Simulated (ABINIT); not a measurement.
Write the native input for ABINIT 10.8.3 (patched build) that does the following.

```
Task                : equation of state
Functional          : PBEsol
Potentials or basis : JTH PAW PBE v2.0
Cutoff              : 707 eV
k mesh              : 10 × 10 × 9
Occupations         : fermi-dirac, width 0.05 eV
Spin                : collinear spin, ferromagnetic start
Starting moments    : [3.0, 0.0, 0.0] μB
Fine-grid cutoff    : 1306.15 eV
```

Crystal: FeB2.

```
Fe B
1.0
     3.04500    0.00000    0.00000
    -1.52250    2.63705    0.00000
     0.00000    0.00000    3.03500
Fe B
1 2
Cartesian
  0.0000 0.0000 0.0000
  1.5225 0.8790 1.5175
  0.0000 1.7580 1.5175
```

The input as run:

run.abi

```
# Datasets: one volume each
ndtset 7
getwfk -1
scalecart1 3*0.9795861087
scalecart2 3*0.9864848297
scalecart3 3*0.9932883884
scalecart4 3*1.0000000000
scalecart5 3*1.0066227096
scalecart6 3*1.0131594038
scalecart7 3*1.0196128224

# Pseudopotentials
pp_dirpath "./"
pseudos "Fe.GGA_PBE-JTH.xml, B.GGA_PBE-JTH.xml"

# Structure
acell 3*1.0
rprim
     5.7542160495     0.0000000000     0.0000000000
    -2.8771080247     4.9832972777     0.0000000000
     0.0000000000     0.0000000000     5.7353187882
ntypat 2
znucl 26 5
natom 3
typat 1 2 2
xred
     0.0000000000     0.0000000000     0.0000000000
     0.6666666667     0.3333333333     0.5000000000
     0.3333333333     0.6666666667     0.5000000000

# Plane-wave basis
ecut 707.496042 eV
pawecutdg 48.0
pawxcdev 0
pawovlp 30

# k points
kptopt 1
ngkpt 10 10 9
nshiftk 1
shiftk 0.0 0.0 0.0

# Exchange and correlation
ixc -116133

# Bands and occupations
nband 16
occopt 3
tsmear 0.00183747

# Spin
nsppol 2
spinat
     0.0000000000     0.0000000000     3.0000000000
     0.0000000000     0.0000000000     0.0000000000
     0.0000000000     0.0000000000     0.0000000000

# SCF cycle
nstep 100
tolvrs 1.0e-9

# Output
iomode 3
prtwf 1
prtden 0
prteig 0
prtebands 0
enunit 1
```

Potentials or basis: JTH PAW PBE v2.0.

The run is started by

```bash
$ abinit run.abi > log 2>&1
```

Results of the run:

```json
{"Equilibrium volume": "outside the volumes run"}
```

Caveat: the atomic spheres overlap.

It took 20 min on 1 thread of Arm Neoverse V1, with other jobs on the host, peak memory 0.22 GiB.
